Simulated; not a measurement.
# Te2O: one candidate of a structure search, part 2 of 2

Where does this trial cell of Te2O go when cell and atoms are let free?

DFT PBE, scalar-relativistic, plane waves, PAW. Earlier steps stand in the parts before.

### 4 Full relaxation

The end of the coarse run is made exact in the group found at a tolerance of 0.06 Å and reduced to its primitive cell.

The input, input.yaml:

```yaml
crystal:
  lattice:
    - [4.920772269, 0.0, 0.0]
    - [-2.4603861345, 4.2615137912, 0.0]
    - [0.0, 0.0, 3.1461005112]
  atoms:
    - { symbol: Te, position: [0.3333333333, 0.6666666667, 0.5] }
    - { symbol: Te, position: [0.6666666667, 0.3333333333, 0.5] }
    - { symbol: O, position: [0.0, 0.0, 0.0] }
basis:
  ecutwfc: 420
kpoints:
  mp_grid: { grid: [12, 12, 14] }
hamiltonian:
  xc: pbe
scf:
  occupations: { method: gaussian, width: 0.1 }
output:
  forces: true
  stress: true
  eigenvalues: true
  write_density: true
  write_potential: true
  elf: true
  volumetric_format: npy
relax:
  adjacent_minimum: "off"
  f_tol: 0.01
  max_steps: 80
  cell: { stress_tol: 0.05 }
```

Launch:

```bash
> dft run input.yaml --threads 1 --pin off --max-ram 2560MiB --backend cpu --events-out ev --progress --plain --runs-dir out
```

What it wrote, shortened:

```text
Warning: RAYON_NUM_THREADS=1 ignored (pool sized by the plan → 1); use --threads N
[...]
Pseudopotentials: kind: paw
Pseudopotential: Te, paw, valence charge 16, recommended cutoff 420 eV (normal), Te.paw
Pseudopotential: O, paw, valence charge 6, recommended cutoff 420 eV (normal), O.paw
Functional definition: PBE
[...]
Crystal: 3 atoms, lattice volume = 65.974 Å³
Basis set: ecut = 420 eV, 1301 PW (Γ), exchange–correlation on 72×72×48 points (8 copies of the dense FFT grid, shifted against one another)
Bands: 23, of which v1, the nominal top of the filled ones, is band 19 counted from 1 (18 counted from 0)
Symmetry: 24 space group operations
Space group: P6/mmm (ITA 191), of the structure as read, at distance tolerance 4.0e-5 Å
k-points: 152 of 2016
[...]
SCF iter   1: F=—  HF=-14522.989147 eV  |F-HF|=—  |Δ(HF+E_count)|=         —  Δρ=1.47e-2  dr2=2.10e-1  ethr=1.77e-3  ⟨swp⟩=6.4  Hψ=16879  notcnv=0
[...]
  atom   2  Te     0.00000000     0.00000000     0.00000000
  atom   3  O      0.00000000    -0.00000000     0.00000000
[...]
--- Stress (GPa, compression-positive) ---
        0.005901       0.000000       0.000000
       -0.000000       0.005901       0.000000
        0.000000       0.000000      -0.030227
  P = ⅓ Tr σ = -0.0061 GPa (-0.061 kbar)
--- Band table (eV; the first three rows and the last of 152) ---
[... band rows left out ...]
[...]
--- Relaxed structure (4 steps of the walk, 4 accepted, 1 SCFs on fresh bases) ---
  F+E_penalty+E_count = -14522.97380289 eV   max|allowed force component| = 7.710e-18 eV/Å   (the final SCF, on the basis selected at the relaxed cell)
  cell:  # Å, volume = 65.7302 Å³
    - [4.936268337340291, 0.0, 0.0]
    - [-2.4681341686701455, 4.274933780033465, 0.0]
    - [0.0, 0.0, 3.1148487052693516]
  atoms:
    - { symbol: Te, position: [0.3333333333333333, 0.6666666666666666, 0.49999999999999994] }
    - { symbol: Te, position: [0.6666666666666666, 0.3333333333333333, 0.49999999999999994] }
    - { symbol: O, position: [-7.245412654232705e-35, 3.0129042381857796e-35, 0.0] }
```

It took 2.3 min on 1 thread of Intel Xeon at 2.50GHz (Skylake/Cascade Lake), shared host; peak memory 0.51 GiB.

Relaxation path:

```
step  E - E(step 1) (eV/cell)  largest force component (eV/Å)  pressure (GPa)  volume (Å³)
   1                   0.0000                          0.0000           -0.16        65.97
   2                  -0.0023                          0.0000            0.31        65.40
   3                  -0.0029                          0.0000           -0.05        65.78
   4                  -0.0030                          0.0000            0.00        65.73
   5                  -0.0028                          0.0000           -0.01        65.73
```

Step 1 is the start. Step 5 repeats the geometry before it on a plane-wave basis chosen anew for that cell, so its energy need not be comparable with the rows above.

|  | before | after | change |
| --- | --- | --- | --- |
| a (Å) | 4.921 | 4.936 | +0.3 % |
| b (Å) | 4.921 | 4.936 | +0.3 % |
| c (Å) | 3.146 | 3.115 | -1.0 % |
| volume (Å³/atom) | 21.99 | 21.91 | -0.4 % |
| shortest distance (Å) | 2.841 | 2.850 | +0.3 % |
| space group (0.01 Å) | P6/mmm | P6/mmm | same |

The run keeps the 24 symmetry operations of the start, so it could not have lowered the symmetry.

Density in a lattice plane of the grid's cell (edges 4.94 and 4.94 Å, at 0.500 of the third edge), which holds Te.

Ten even steps from '0' (0.05 e/Å³) to '9' (16.11 e/Å³):
```
000000000000000000000000
000000000000000000000000
000000000000000000000000
000000001221000000000000
000000135653100000000000
000001379863100000000000
000002699841000000000000
000013676420000000000000
000012332100000000000000
000001110000000001110000
000000000000000123321000
000000000000002467631000
000000000000014899620000
000000000000136897310000
000000000000135653100000
000000000000012210000000
000000000000000000000000
000000000000000000000000
000000000000000000000000
000000000000000000000000
```
Columns run along the first of these edges and rows up along the second, over one cell in 24 and 20 even steps from the bottom left corner. Atoms in the plane (fractional): Te at (0.33, 0.67), Te at (0.67, 0.33).

ELF in the same plane.

Values, 12 rows by 12 columns:
```
0.04 0.04 0.08 0.30 0.52 0.55 0.55 0.51 0.31 0.08 0.04 0.04
0.04 0.08 0.32 0.48 0.45 0.37 0.45 0.48 0.33 0.08 0.04 0.04
0.10 0.30 0.48 0.36 0.09 0.07 0.37 0.48 0.31 0.11 0.08 0.08
0.33 0.52 0.45 0.09 0.16 0.08 0.43 0.50 0.35 0.31 0.33 0.31
0.55 0.55 0.37 0.07 0.08 0.35 0.55 0.55 0.50 0.48 0.48 0.51
0.62 0.55 0.45 0.37 0.43 0.55 0.62 0.55 0.43 0.37 0.45 0.55
0.55 0.51 0.48 0.48 0.50 0.55 0.55 0.35 0.08 0.07 0.37 0.55
0.33 0.31 0.33 0.31 0.35 0.50 0.43 0.08 0.16 0.09 0.45 0.52
0.10 0.08 0.08 0.11 0.31 0.48 0.37 0.07 0.09 0.36 0.48 0.30
0.04 0.04 0.04 0.08 0.33 0.48 0.45 0.37 0.45 0.48 0.32 0.08
0.04 0.04 0.04 0.08 0.31 0.51 0.55 0.55 0.52 0.30 0.08 0.04
0.04 0.04 0.04 0.10 0.33 0.55 0.62 0.55 0.33 0.10 0.04 0.04
```
Columns run along the first of these edges and rows up along the second, over one cell in 12 and 12 even steps from the bottom left corner. Atoms in the plane (fractional): Te at (0.33, 0.67), Te at (0.67, 0.33).

Both are smooth fields of the valence electrons: close to the nuclei they are not physical.

Maxima of ELF outside the ion cores: 0.83 in the shell around O, 0.6 Å from O; 0.62 on the Te–Te line, 1.4 Å from Te.

### 5 Outcome

What follows sums up all 2 parts. Changes of volume or cell count from the first structure of part 1.

| quantity | value |
| --- | --- |
| symmetry at the end (tolerance 0.05 Å) | space group P6/mmm (No. 191) |
| conventional cell | a = 4.936 Å, b = 4.936 Å, c = 3.115 Å, α = 90.00°, β = 90.00°, γ = 120.00° |
| volume | 21.91 Å³/atom |
| energy over the elements (uncorrected; H, N, O, F and Cl as molecules) | +0.64 eV/atom |
| gap on the mesh | none (metal) |

**Reading.** The space group P6/mmm (No. 191) is kept, and the volume per atom shrinks by 15.4 % from the first guess. With a positive formation energy it can't be a ground state. No finished test with a distortion of lower symmetry is shown, so the end may be a saddle point. The runs treat Te without spin-orbit coupling.
